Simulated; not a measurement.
Crystal: TaTiCN.

```xyz
4
Lattice="1.5466 0.8929 5.0848 -1.5466 0.8929 5.0848 0.0000 -1.7858 5.0848" Properties=species:S:1:pos:R:3 pbc="T T T"
Ta    0.0000    0.0000   11.3941
Ti    0.0000    0.0000    3.8806
N     0.0000    0.0000    7.6380
C     0.0000    0.0000   15.2231
```

The cell comes from a database or a generator and needn't be the stable form of this composition.

```yaml
Program: an electronic-structure code
Task: relaxation of cell and atoms
Functional: PBEsol
Potentials_or_basis: built-in PAW
Cutoff: "420 eV (not typed: the program's choice for these potentials)"
k_mesh: 10 × 10 × 10
Occupations: fermi-dirac, width 0.05 eV
Spin: no spin polarisation
Hubbard_terms: Ta d U = 3 eV, Ti d U = 3 eV
```

At the start: volume 10.53 Å³/atom.

Question: How do energy, volume and symmetry change on relaxing?

Answer: It ends after 9 steps and the volume is 10.32 Å³/atom (-2.1 %); space group R3m (No. 160, to 0.05 Å).

Step by step:
| step | energy change (eV) | largest force (eV/Å) | volume (Å³) |
| --- | --- | --- | --- |
| 1 | 0.0000 | 0.0962 | 42.13 |
| 2 | -0.0175 | 0.1513 | 41.14 |
| 3 | -0.0184 | 0.0442 | 41.28 |
| 4 | -0.0185 | 0.0103 | 41.30 |
| 5 | -0.0186 | 0.0116 | 41.26 |
| 6 | -0.0186 | 0.0072 | 41.27 |
| 7 | -0.0167 | 0.0072 | 41.27 |
| 8 | -0.0167 | 0.0003 | 41.26 |
| 9 | -0.0166 | 0.0003 | 41.26 |

Final structure:
```
CELL_PARAMETERS angstrom
1.53611 0.88688 5.04770
-1.53611 0.88688 5.04770
0.00000 -1.77375 5.04770
ATOMIC_POSITIONS crystal
Ta 0.74732 0.74732 0.74732
Ti 0.25380 0.25380 0.25380
N 0.50116 0.50116 0.50116
C 0.99772 0.99772 0.99772
```

Caveat: the plane-wave basis is chosen anew once the cell has moved, so the energies of steps on either side of that aren't comparable; the pressure holds a Pulay correction of +0.4 GPa for the finite cutoff; U without spin polarisation on a metal has little footing; the PAW data sets come from PBE, with cores solved anew for the run's functional, which leaves a small shift of forces and pressure.

The PBEsol+U cell relaxation behind this (4 atoms in its input) took 56 s (wall time) on 2 threads of Arm Neoverse V2, with a peak memory of 0.54 GiB. The command was `dft run input.yaml --threads 2 --pin off --max-ram 5632MiB --backend cpu --events-out ev --progress --plain --runs-dir out`. The host was shared with other jobs. The program was a development build.
